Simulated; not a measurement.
# SiAsH (singlet): one geometry, many settings at a displaced geometry (v2)

Aim: run SiAsH (singlet) at one geometry under a spread of methods and options, and see what each costs and gives.

The runs use an electronic-structure code, Gaussian basis; the settings change from run to run.

8 further runs of the same task are left out: 4 that didn't finish, 4 set aside as unsound or not needed.

## (1) What is computed

The geometry is a PBE0/def2-TZVP stationary point (not a proven minimum) with its atoms shifted at random (size 0.100 Å). No spin-orbit coupling is included. The filled d shell of As may be among the frozen orbitals whatever the setting's name suggests; the logs give the count.

3 atoms, charge 0, spin multiplicity 1.

Atoms are counted from 1 here; the program's logs count them from 0.

Bond lengths: Si1–As2 2.143 Å, As2–H3 1.593 Å. Angles: Si1–As2–H3 54.6°.

## (2) CCSD(T) on RHF/def2-SVPD

in.yaml

```yaml
crystal:
  periodic: [false, false, false]
  atoms:
    - {symbol: Si, position_ang: [0.119613, -0.032217, 1.550735]}
    - {symbol: As, position_ang: [-0.045261, -0.005166, -0.586022]}
    - {symbol: H, position_ang: [0.031360, 1.281733, 0.349767]}
basis:
  gaussian: {orbitals: def2-SVPD, fitting: {mean_field: def2-universal-jkfit}}
magnetization: {spin_polarized: false}
correlation: {method: ccsd_t, electrons: outside_noble_gas, diis_vectors: 1}
scf: {lower_state_search: off}
output: {forces: true}
```

Launch:

```sh
dft run in.yaml --threads 1 --pin off --events-out ev --progress --plain --max-ram 2393MiB
```

Log:

```text
Functional definition: HF
  name "HF"
  cite "Fock, Z. Phys. 61, 126 (1930) doi:10.1007/BF01340294"
  parent pbe
  exchange = exact_x
  correlation = 0
these checks for a lower state are left out or cut short: starts, cluster_reference, orbital_swaps, neighbouring_geometries, increment
412 factors; integrals over basis functions are off by at most 3.3e-1 eV
mean field evaluation 1: about -68661.7272 eV, gradient 9.9e0 eV
mean field evaluation 2: about -68662.1418 eV, gradient 5.9e0 eV
mean field evaluation 4: about -68662.2751 eV, gradient 4.8e-1 eV
mean field evaluation 8: about -68662.2775 eV, gradient 1.7e-6 eV
mean field -68662.27753974 eV, -2523.2921586220 hartree, gradient 1.7e-6 eV, S^2 0.000000; 0 other end points of the search recorded, 0 dependent functions left out; unrestricted orbitals would lower it
19 core orbitals not correlated: weight in the atoms' cores, before any rotation towards them, 1.000 or more for the frozen orbitals, at most 0.000 for the correlated occupied ones
reference -68662.27753974 eV, -2523.2921586220 hartree; 5, 5 occupied and 46, 46 virtual orbitals, 412 factors
second order -5.38564079 eV of doubles, -0.00000000 eV of singles
cycle   1  -5.81897756 eV  change   -4.3e-1 eV  update   8.8e-2
cycle   2  -6.06174864 eV  change   -2.4e-1 eV  update   3.1e-2
cycle   3  -6.08264641 eV  change   -2.1e-2 eV  update   1.6e-2
cycle   4  -6.10593854 eV  change   -2.3e-2 eV  update   6.7e-3
cycle   5  -6.10666385 eV  change   -7.3e-4 eV  update   4.4e-3
cycle   6  -6.11186746 eV  change   -5.2e-3 eV  update   2.3e-3
cycle   7  -6.11212073 eV  change   -2.5e-4 eV  update   1.5e-3
cycle   8  -6.11328317 eV  change   -1.2e-3 eV  update   6.3e-4
cycle   9  -6.11310280 eV  change    1.8e-4 eV  update   4.2e-4
cycle  10  -6.11338433 eV  change   -2.8e-4 eV  update   2.4e-4
cycle  11  -6.11336694 eV  change    1.7e-5 eV  update   1.6e-4
cycle  12  -6.11347409 eV  change   -1.1e-4 eV  update   6.3e-5
cycle  13  -6.11345428 eV  change    2.0e-5 eV  update   4.1e-5
cycle  14  -6.11347817 eV  change   -2.4e-5 eV  update   2.5e-5
cycle  15  -6.11347722 eV  change    9.6e-7 eV  update   1.7e-5
cycle  16  -6.11348783 eV  change   -1.1e-5 eV  update   6.6e-6
cycle  17  -6.11348533 eV  change    2.5e-6 eV  update   4.0e-6
cycle  18  -6.11348706 eV  change   -1.7e-6 eV  update   2.5e-6
perturbative correction -0.33512771 eV, -0.0123157160 hartree
the calculation of the forces begins
Total energy: -68668.72615450 eV, -2523.5291408435 hartree
Atom 0 at     0.119613    -0.032217     1.550735 Å, force     0.074192    -0.098470     0.965317 eV/Å
Atom 1 at    -0.045261    -0.005166    -0.586022 Å, force    -0.086404    -0.292351    -1.106298 eV/Å
Atom 2 at     0.031360     1.281733     0.349767 Å, force     0.012213     0.390821     0.140981 eV/Å
Dipole moment:     0.005097    -0.070936     0.069142 e Å
Checks for a lower state left out: starts, cluster_reference, orbital_swaps, neighbouring_geometries, increment
```

Run time: 3.3 s. Hardware: 1 thread of Arm Neoverse N1, shared host.

From the report: correlation -6.4486 eV; T1 0.021; largest double amplitude 0.11.

## (3) FCI/STO-3G

in.yaml

```yaml
crystal:
  periodic: [false, false, false]
  atoms:
    - {symbol: Si, position_ang: [0.119613, -0.032217, 1.550735]}
    - {symbol: As, position_ang: [-0.045261, -0.005166, -0.586022]}
    - {symbol: H, position_ang: [0.031360, 1.281733, 0.349767]}
basis:
  gaussian: {orbitals: STO-3G}
correlation: {method: fci, electrons: outside_noble_gas}
output: {forces: true}
```

Launched as before.

Log:

```text
Functional definition: HF
  name "HF"
  cite "Fock, Z. Phys. 61, 126 (1930) doi:10.1007/BF01340294"
  parent pbe
  exchange = exact_x
  correlation = 0
387 factors; integrals over basis functions are off by at most 3.8e-8 eV
mean field evaluation 1: about -67900.2029 eV, gradient 2.0e1 eV
mean field evaluation 2: about -67900.2132 eV, gradient 2.0e1 eV
mean field evaluation 4: about -67902.3133 eV, gradient 8.5e-1 eV
mean field evaluation 8: about -67902.3228 eV, gradient 9.0e-3 eV
mean field -67902.32278760 eV, -2495.3643365967 hartree, gradient 7.4e-6 eV, S^2 0.000000; 0 other end points of the search recorded, 0 dependent functions left out; unrestricted orbitals would lower it
19 core orbitals not correlated: weight in the atoms' cores, before any rotation towards them, 0.995 or more for the frozen orbitals, at most 0.005 for the correlated occupied ones
reference -67902.32278760 eV, -2495.3643365967 hartree; 5, 5 occupied and 4, 4 virtual orbitals, 387 factors
state -67905.30269613 eV, -2495.4738462155 hartree
the calculation of the forces begins
mean field evaluation 16: about -67902.3101 eV, gradient 5.2e-2 eV
Total energy: -67905.30269613 eV, -2495.4738462155 hartree
Atom 0 at     0.119613    -0.032217     1.550735 Å, force    -0.021355    -0.451335    -0.256739 eV/Å
Atom 1 at    -0.045261    -0.005166    -0.586022 Å, force     0.053485     0.012241     0.692235 eV/Å
Atom 2 at     0.031360     1.281733     0.349767 Å, force    -0.032129     0.439095    -0.435496 eV/Å
Dipole moment:     0.022621    -0.026521     0.294173 e Å
```

Wall time 1.2 s (1 thread of Arm Neoverse N1, shared host).

From the report: 8,036 determinants, symmetry A'.

## (4) HF/6-31G*

in.yaml: that of step 3 with these lines changed.

```diff
@@ -7,4 +7,5 @@
 basis:
-  gaussian: {orbitals: STO-3G}
-correlation: {method: fci, electrons: outside_noble_gas}
-output: {forces: true}
+  gaussian: {orbitals: "6-31G*"}
+magnetization: {spin_polarized: true, initial_magnetization: 0}
+hamiltonian: {xc: hf}
+output: {orbitals: {seedname: orbitals}}
```

The command is unchanged.

Log:

```text
Functional definition: HF
  name "HF"
  cite "Fock, Z. Phys. 61, 126 (1930) doi:10.1007/BF01340294"
  parent pbe
  exchange = exact_x
  correlation = 0
528 factors; integrals over basis functions are off by at most 9.4e-4 eV
mean field evaluation 1: about -68663.1538 eV, gradient 7.5e0 eV
mean field evaluation 2: about -68663.1719 eV, gradient 7.5e0 eV
mean field evaluation 4: about -68663.7432 eV, gradient 1.3e0 eV
mean field evaluation 8: about -68663.7593 eV, gradient 4.0e-4 eV
mean field evaluation 16: about -68663.7708 eV, gradient 1.3e-2 eV
mean field evaluation 32: about -68663.3241 eV, gradient 3.5e0 eV
mean field evaluation 64: about -68662.6251 eV, gradient 4.8e0 eV
mean field evaluation 96: about -68657.6664 eV, gradient 1.3e1 eV
mean field evaluation 128: about -68663.7674 eV, gradient 6.1e-2 eV
mean field evaluation 160: about -68650.4703 eV, gradient 1.6e1 eV
mean field -68663.77084032 eV, -2523.3470364063 hartree, gradient 1.4e-5 eV, S^2 0.175012; 5 other end points of the search recorded, 0 dependent functions left out
reference -68663.77084032 eV, -2523.3470364063 hartree; 24, 24 occupied and 32, 32 virtual orbitals, 528 factors
Total energy: -68663.77084032 eV, -2523.3470364063 hartree
```

Wall time 5 s (1 thread of Arm Neoverse N1, shared host).

From the report: ⟨S²⟩ of the determinant 0.175 (pure singlet: 0.00).

## (5) BCCD on RHF/cc-pVTZ

in.yaml

```yaml
crystal:
  periodic: [false, false, false]
  atoms:
    - {symbol: Si, position_ang: [0.119613, -0.032217, 1.550735]}
    - {symbol: As, position_ang: [-0.045261, -0.005166, -0.586022]}
    - {symbol: H, position_ang: [0.031360, 1.281733, 0.349767]}
basis:
  gaussian: {orbitals: cc-pVTZ}
magnetization: {spin_polarized: false}
correlation: {method: bccd, electrons: outside_noble_gas}
accuracy: high
scf: {lower_state_search: light}
output: {forces: true}
```

Same command.

Log:

```text
Functional definition: HF
  name "HF"
  cite "Fock, Z. Phys. 61, 126 (1930) doi:10.1007/BF01340294"
  parent pbe
  exchange = exact_x
  correlation = 0
1389 factors; integrals over basis functions are off by at most 4.3e-9 eV
mean field evaluation 1: about -68672.9679 eV, gradient 1.0e1 eV
mean field evaluation 2: about -68673.1978 eV, gradient 1.1e1 eV
mean field evaluation 4: about -68673.7872 eV, gradient 1.9e0 eV
mean field evaluation 8: about -68673.8081 eV, gradient 1.0e-1 eV
mean field evaluation 16: about -68673.8083 eV, gradient 1.7e-7 eV
mean field -68673.80825188 eV, -2523.7159044776 hartree, gradient 1.3e-8 eV, S^2 0.000000; 0 other end points of the search recorded, 0 dependent functions left out; unrestricted orbitals would lower it
19 core orbitals not correlated: weight in the atoms' cores, before any rotation towards them, 1.000 or more for the frozen orbitals, at most 0.000 for the correlated occupied ones
reference -68673.80825188 eV, -2523.7159044776 hartree; 5, 5 occupied and 67, 67 virtual orbitals, 1389 factors
second order -6.35426377 eV of doubles, -0.00000000 eV of singles
cycle   1  -6.73539417 eV  change   -3.8e-1 eV  update   8.7e-2
cycle   2  -6.95240601 eV  change   -2.2e-1 eV  update   3.1e-2
cycle   3  -7.01063951 eV  change   -5.8e-2 eV  update   1.9e-2
cycle   4  -7.00831780 eV  change    2.3e-3 eV  update   6.2e-3
cycle   5  -7.00556490 eV  change    2.8e-3 eV  update   3.2e-3
cycle   6  -7.00529033 eV  change    2.7e-4 eV  update   1.3e-3
cycle   7  -7.00509907 eV  change    1.9e-4 eV  update   4.5e-4
cycle   8  -7.00520018 eV  change   -1.0e-4 eV  update   1.7e-4
cycle   9  -7.00521376 eV  change   -1.4e-5 eV  update   6.9e-5
cycle  10  -7.00518331 eV  change    3.0e-5 eV  update   3.5e-5
cycle  11  -7.00519793 eV  change   -1.5e-5 eV  update   1.5e-5
cycle  12  -7.00519445 eV  change    3.5e-6 eV  update   6.3e-6
cycle  13  -7.00519893 eV  change   -4.5e-6 eV  update   2.4e-6
cycle  14  -7.00519947 eV  change   -5.5e-7 eV  update   9.9e-7
cycle  15  -7.00519879 eV  change    6.8e-7 eV  update   3.9e-7
cycle  16  -7.00519857 eV  change    2.2e-7 eV  update   1.6e-7
cycle  17  -7.00519861 eV  change   -4.1e-8 eV  update   7.9e-8
cycle  18  -7.00519864 eV  change   -2.8e-8 eV  update   4.9e-8
cycle  19  -7.00519864 eV  change    2.8e-9 eV  update   3.1e-8
cycle  20  -7.00519875 eV  change   -1.1e-7 eV  update   1.5e-7
cycle  21  -7.00519873 eV  change    1.2e-8 eV  update   4.8e-8
cycle  22  -7.00519877 eV  change   -3.3e-8 eV  update   2.0e-8
cycle  23  -7.00519877 eV  change   -4.9e-9 eV  update   7.9e-9
cycle  24  -7.00519877 eV  change  -8.9e-10 eV  update   2.5e-9
cycle  25  -7.00519877 eV  change  -2.4e-10 eV  update   1.1e-9
the calculation of the forces begins
mean field evaluation 32: about -68673.8083 eV, gradient 1.3e-8 eV
Total energy: -68680.81345066 eV, -2523.9733407842 hartree
Atom 0 at     0.119613    -0.032217     1.550735 Å, force     0.036520    -0.090509     0.477015 eV/Å
Atom 1 at    -0.045261    -0.005166    -0.586022 Å, force    -0.047638    -0.278090    -0.604793 eV/Å
Atom 2 at     0.031360     1.281733     0.349767 Å, force     0.011118     0.368599     0.127779 eV/Å
Dipole moment:     0.007548    -0.060456     0.100434 e Å
```

Wall time 40 s (1 thread of Arm Neoverse N1, shared host); peak memory 0.59 GiB.

From the report: correlation -7.0052 eV; largest double amplitude 0.11.

## (6) All runs side by side

| level | correlated | functions | energy (eV) | time |
| --- | --- | --- | --- | --- |
| CCSD(T) on RHF/def2-SVPD | outside noble gas | 70 | -68668.7262 | 3.3 s |
| FCI/STO-3G | outside noble gas | 28 | -67905.3027 | 1.2 s |
| HF/6-31G* |  | 56 | -68663.7708 | 5 s |
| BCCD on RHF/cc-pVTZ | outside noble gas | 91 | -68680.8135 | 40 s |

## (7) Outcome

```
quantity                      value
    runs                          4
quickest          FCI/STO-3G, 1.2 s
 slowest  BCCD on RHF/cc-pVTZ, 40 s
```

Total energies in different bases, with other cores or another treatment of relativity can't be set against each other. BCCD on RHF/cc-pVTZ took 34 times as long as FCI/STO-3G; the jobs differ in more than the method.
